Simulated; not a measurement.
# CH₅B₂ClO: a spread of methods and bases, part 2 of 2

Gaussian basis; the settings change from run to run. The steps go on from the part before.

**6. r2SCAN0/ANO-RCC-VTZP**

This run has unrestricted orbitals, D3(BJ) dispersion.

in.yaml reads:

```yaml
crystal:
  periodic: [false, false, false]
  atoms:
    - {symbol: B, position_ang: [-0.744595, -0.778313, 0.421145]}
    - {symbol: C, position_ang: [0.263279, -0.245998, -0.609937]}
    - {symbol: B, position_ang: [0.197366, 0.993244, 0.278636]}
    - {symbol: O, position_ang: [0.887109, -0.708615, -1.621556]}
    - {symbol: Cl, position_ang: [-0.184142, -2.079373, 1.535994]}
    - {symbol: H, position_ang: [-0.672454, 0.427794, 1.139207]}
    - {symbol: H, position_ang: [-1.895048, -0.751616, 0.087908]}
    - {symbol: H, position_ang: [-0.460298, 1.908190, -0.141501]}
    - {symbol: H, position_ang: [1.194571, 1.232746, 0.904775]}
    - {symbol: H, position_ang: [1.497313, -0.049158, -1.991669]}
basis:
  gaussian: {orbitals: ANO-RCC-VTZP}
magnetization: {spin_polarized: true, initial_magnetization: 0}
hamiltonian: {xc: {name: r2SCAN0}, dispersion: d3bj}
```

Launch:

```
dft run in.yaml --threads 4 --pin off --events-out ev --progress --plain --max-ram 10444MiB
```

The log of the run, shortened:

```text
Warning: the engine holds no damping parameters fitted to this dispersion correction and functional, so the run takes those fitted to r2scan0 beside the three-body term, which d3bj leaves out (hamiltonian.dispersion, under Limitations)
Functional definition: r2SCAN0
  name "r2SCAN0"
  cite "Bursch, Neugebauer, Ehlert & Grimme, J. Chem. Phys. 156, 134105 (2022) doi:10.1063/5.0086040"
  cite "Furness, Kaplan, Ning, Perdew & Sun, J. Phys. Chem. Lett. 11, 8208 (2020) doi:10.1021/acs.jpclett.0c02405"
  cite "Furness, Kaplan, Ning, Perdew & Sun, J. Phys. Chem. Lett. 11, 9248 (2020) doi:10.1021/acs.jpclett.0c03077"
  parent r2scan
[...]
1636 factors; their error is unknown
[...]
mean field -17079.40176893 eV, -627.6564381738 hartree, gradient 4.0e-5 eV, S^2 0.000000; 0 other end points of the search recorded, 0 dependent functions left out
reference -17079.40178832 eV, -627.6564388864 hartree; 23, 23 occupied and 201, 201 virtual orbitals, 1636 factors
Total energy: -17079.46996233 eV, -627.6589442350 hartree
Relativity: scalar
```

Run time: 13 s. Hardware: 4 threads of Arm Neoverse V2, shared host; peak memory 0.98 GiB.

⟨S²⟩ 0.000.

**7. RPBE/pcseg-2**

This run has density fitting with def2-universal-jkfit, high accuracy.

in.yaml, as its differences from that of step 6:

```diff
@@ -14,4 +14,5 @@
 basis:
-  gaussian: {orbitals: ANO-RCC-VTZP}
-magnetization: {spin_polarized: true, initial_magnetization: 0}
-hamiltonian: {xc: {name: r2SCAN0}, dispersion: d3bj}
+  gaussian: {orbitals: pcseg-2, fitting: {mean_field: def2-universal-jkfit}}
+hamiltonian: {xc: {name: RPBE}}
+accuracy: high
+output: {forces: true}
```

Same command.

The log of the run, shortened:

```text
Functional definition: RPBE
  name "RPBE"
  cite "Hammer, Hansen & Nørskov, Phys. Rev. B 59, 7413 (1999) doi:10.1103/PhysRevB.59.7413"
  cite "Perdew, Burke & Ernzerhof, Phys. Rev. Lett. 77, 3865 (1996) doi:10.1103/PhysRevLett.77.3865"
[...]
520 factors; integrals over basis functions are off by at most 1.1e0 eV
[...]
mean field -17041.54409612 eV, -626.2651943588 hartree, gradient 4.8e-8 eV, S^2 0.000000; 0 other end points of the search recorded, 0 dependent functions left out
[...]
reference -17041.54410081 eV, -626.2651945313 hartree; 23, 23 occupied and 201, 201 virtual orbitals, 520 factors
Total energy: -17041.54410081 eV, -626.2651945313 hartree
Atom 0 at    -0.744595    -0.778313     0.421145 Å, force    -0.121215     0.018677    -0.085285 eV/Å
Atom 1 at     0.263279    -0.245998    -0.609937 Å, force    -0.441574     0.377135     0.621448 eV/Å
Atom 2 at     0.197366     0.993244     0.278636 Å, force     0.022735     0.103891     0.054937 eV/Å
Atom 3 at     0.887109    -0.708615    -1.621556 Å, force     0.310529    -0.806432    -0.819048 eV/Å
Atom 4 at    -0.184142    -2.079373     1.535994 Å, force     0.095590    -0.373891     0.309265 eV/Å
Atom 5 at    -0.672454     0.427794     1.139207 Å, force    -0.073051     0.084722     0.103773 eV/Å
Atom 6 at    -1.895048    -0.751616     0.087908 Å, force    -0.198617    -0.007923    -0.029476 eV/Å
Atom 7 at    -0.460298     1.908190    -0.141501 Å, force    -0.087412     0.183453    -0.038741 eV/Å
Atom 8 at     1.194571     1.232746     0.904775 Å, force     0.157451     0.088513     0.097835 eV/Å
Atom 9 at     1.497313    -0.049158    -1.991669 Å, force     0.335564     0.331856    -0.214709 eV/Å
Dipole moment:     0.352410     0.352796    -0.670303 e Å
```

It took 3.7 s on 4 threads of Arm Neoverse V2, shared host; peak memory 0.29 GiB.

Largest force 1.191 eV/Å, dipole 4.01 D.

**8. rPW86-PBE/def2-TZVPD**

This run has multiplicity 3, restricted open-shell orbitals, a point charge of 1.00 e beside it, D3(BJ) dispersion, the search for lower states set to full.

in.yaml, as its differences from that of step 7:

```diff
@@ -14,5 +14,6 @@
 basis:
-  gaussian: {orbitals: pcseg-2, fitting: {mean_field: def2-universal-jkfit}}
-hamiltonian: {xc: {name: RPBE}}
-accuracy: high
+  gaussian: {orbitals: def2-TZVPD, point_charges: [{charge: 1.00, position_ang: [4.367, 0.494, 0.321]}]}
+magnetization: {spin_polarized: false, initial_magnetization: 2}
+hamiltonian: {xc: {name: rPW86-PBE}, dispersion: d3bj}
+scf: {lower_state_search: full}
 output: {forces: true}
```

Same command.

The log of the run, shortened:

```text
Functional definition: rPW86-PBE
  name "rPW86-PBE"
  cite "Murray, Lee & Langreth, J. Chem. Theory Comput. 5, 2754 (2009) doi:10.1021/ct900365q"
  cite "Perdew, Burke & Ernzerhof, Phys. Rev. Lett. 77, 3865 (1996) doi:10.1103/PhysRevLett.77.3865"
  parent pbe
[...]
1223 factors; their error is unknown
[...]
a density is far from that of the atoms, so the factors are made again for it
1638 factors; integrals over basis functions are off by at most 7.3e-4 eV
[...]
mean field -17060.01500797 eV, -626.9439878496 hartree, gradient 2.7e-5 eV, S^2 2.000000; 0 other end points of the search recorded, 0 dependent functions left out
[...]
reference -17060.01520054 eV, -626.9439949262 hartree; 24, 22 occupied and 218, 220 virtual orbitals, 1638 factors
Total energy: -17060.23067088 eV, -626.9519133151 hartree
Atom 0 at    -0.744595    -0.778313     0.421145 Å, force    -0.569225     0.660885     1.698024 eV/Å
Atom 1 at     0.263279    -0.245998    -0.609937 Å, force    -0.187667     0.146605    -0.805191 eV/Å
Atom 2 at     0.197366     0.993244     0.278636 Å, force    -0.543038    -0.106230     1.116670 eV/Å
Atom 3 at     0.887109    -0.708615    -1.621556 Å, force     1.088257    -0.756748    -1.154788 eV/Å
Atom 4 at    -0.184142    -2.079373     1.535994 Å, force    -0.012128     0.019214    -0.166806 eV/Å
Atom 5 at    -0.672454     0.427794     1.139207 Å, force     0.085455     0.152862     0.113851 eV/Å
Atom 6 at    -1.895048    -0.751616     0.087908 Å, force    -0.080979    -0.357196    -0.263110 eV/Å
Atom 7 at    -0.460298     1.908190    -0.141501 Å, force    -0.002850     0.092816    -0.244825 eV/Å
Atom 8 at     1.194571     1.232746     0.904775 Å, force     0.614658    -0.056715     0.163241 eV/Å
Atom 9 at     1.497313    -0.049158    -1.991669 Å, force     0.220811     0.162959    -0.510911 eV/Å
Dipole moment:    -0.737978    -0.152129    -0.341780 e Å
```

Run time: 92 s. Hardware: 4 threads of Arm Neoverse V2, shared host; peak memory 1 GiB.

Largest force 1.909 eV/Å, dipole 3.97 D.

**9. SVWN5/aug-cc-pVDZ**

This run has density fitting with cc-pVTZ-jkfit.

in.yaml, as its differences from that of step 8:

```diff
@@ -14,6 +14,3 @@
 basis:
-  gaussian: {orbitals: def2-TZVPD, point_charges: [{charge: 1.00, position_ang: [4.367, 0.494, 0.321]}]}
-magnetization: {spin_polarized: false, initial_magnetization: 2}
-hamiltonian: {xc: {name: rPW86-PBE}, dispersion: d3bj}
-scf: {lower_state_search: full}
-output: {forces: true}
+  gaussian: {orbitals: aug-cc-pVDZ, fitting: {mean_field: cc-pVTZ-jkfit}}
+hamiltonian: {xc: {name: SVWN5}}
```

Same command.

The log of the run:

```text
Functional definition: SVWN5
  name "SVWN5"
  cite "Dirac, Proc. Camb. Phil. Soc. 26, 376 (1930) doi:10.1017/S0305004100016108"
  cite "Slater, Phys. Rev. 81, 385 (1951) doi:10.1103/PhysRev.81.385"
  cite "Vosko, Wilk & Nusair, Can. J. Phys. 58, 1200 (1980) doi:10.1139/p80-159"
  exchange = slater_x
  correlation = vwn5_c
587 factors; integrals over basis functions are off by at most 2.2e-1 eV
mean field evaluation 1: about -16946.9503 eV, gradient 6.8e1 eV
mean field evaluation 2: about -16901.6211 eV, gradient 1.3e2 eV
mean field evaluation 4: about -16959.3528 eV, gradient 1.8e1 eV
mean field evaluation 8: about -16960.1084 eV, gradient 9.0e-2 eV
mean field evaluation 16: about -16960.1112 eV, gradient 4.1e-5 eV
mean field -16960.11119535 eV, -623.2725904527 hartree, gradient 4.1e-5 eV, S^2 0.000000; 0 other end points of the search recorded, 0 dependent functions left out
reference -16960.11129200 eV, -623.2725940045 hartree; 23, 23 occupied and 141, 141 virtual orbitals, 587 factors
Total energy: -16960.11129200 eV, -623.2725940045 hartree
```

Wall time 0.75 s (4 threads of Arm Neoverse V2, shared host).

**10. revPBE0/aug-pcseg-2**

Options: charge +1, multiplicity 2, a point charge of -1.00 e beside it, high accuracy.

in.yaml, as its differences from that of step 9:

```diff
@@ -14,3 +14,6 @@
 basis:
-  gaussian: {orbitals: aug-cc-pVDZ, fitting: {mean_field: cc-pVTZ-jkfit}}
-hamiltonian: {xc: {name: SVWN5}}
+  gaussian: {orbitals: aug-pcseg-2, point_charges: [{charge: -1.00, position_ang: [4.468, -0.301, 0.067]}]}
+total_charge: 1
+magnetization: {spin_polarized: true, initial_magnetization: 1}
+hamiltonian: {xc: {name: revPBE0}}
+accuracy: high
```

The command is unchanged.

The log of the run, shortened:

```text
Functional definition: revPBE0
  name "revPBE0"
  cite "Zhang & Yang, Phys. Rev. Lett. 80, 890 (1998) doi:10.1103/PhysRevLett.80.890"
  cite "Adamo & Barone, J. Chem. Phys. 110, 6158 (1999) doi:10.1063/1.478522"
  cite "Perdew, Burke & Ernzerhof, Phys. Rev. Lett. 77, 3865 (1996) doi:10.1103/PhysRevLett.77.3865"
[...]
5180 factors; integrals over basis functions are off by at most 4.0e-9 eV
[...]
mean field -17031.97919425 eV, -625.9136906987 hartree, gradient 2.7e-8 eV, S^2 0.755791; 2 other end points of the search recorded, 0 dependent functions left out
reference -17031.97920156 eV, -625.9136909673 hartree; 23, 22 occupied and 326, 327 virtual orbitals, 5180 factors
Total energy: -17031.97920156 eV, -625.9136909673 hartree
```

Run time: 59 s. Hardware: 4 threads of Arm Neoverse V2, shared host; peak memory 3.6 GiB.

⟨S²⟩ 0.756.

**11. All runs side by side**

```csv
level,charge,multiplicity,geometry,functions,energy (eV),time
r2SCAN50/aug-cc-pVTZ,0,1,relaxed,349,-17037.893,5.5 s
B97M-V/def2-SVPD,0,1,shaken,150,-17027.194,6 s
PBEsol/x2c-TZVPPall,0,1,relaxed,236,-17034.764,2.2 s
B3LYP5/aug-cc-pVTZ,0,1,relaxed,349,-17038.400,45 s
r2SCAN0/ANO-RCC-VTZP,0,1,relaxed,224,-17079.470,13 s
RPBE/pcseg-2,0,1,relaxed,224,-17041.544,3.7 s
rPW86-PBE/def2-TZVPD,0,3,"relaxed, point charge",242,-17060.231,92 s
SVWN5/aug-cc-pVDZ,0,1,relaxed,164,-16960.111,0.75 s
revPBE0/aug-pcseg-2,1,2,"relaxed, point charge",349,-17031.979,59 s
```

**12. Outcome**

The summary covers parts 1 to 2.

| quantity | value |
| --- | --- |
| runs | 9 |
| quickest | SVWN5/aug-cc-pVDZ, 0.75 s |
| slowest | rPW86-PBE/def2-TZVPD, 92 s |
| spread of total energies, same state and geometry | 119.4 eV |
| dipole, same state and geometry | 3.95 to 4.08 D |

In words: rPW86-PBE/def2-TZVPD took 123 times as long as SVWN5/aug-cc-pVDZ. The jobs differ in tasks and options as well as level. The totals spread over 119 eV; they can't be compared across methods or bases. Some of these runs are scalar-relativistic and others not, which shifts the totals of all-electron atoms past neon by several eV an atom and more; core potentials, where a basis has them, take the core out of the total altogether. At the PBE0-D4/def2-TZVP geometry and in the same state, the sound runs without point charges leave forces up to 1.19 eV/Å (RPBE/pcseg-2), against 15.0 eV/Å where the atoms were moved. At that geometry and state the dipole changes by 3 % between the lowest and highest value.
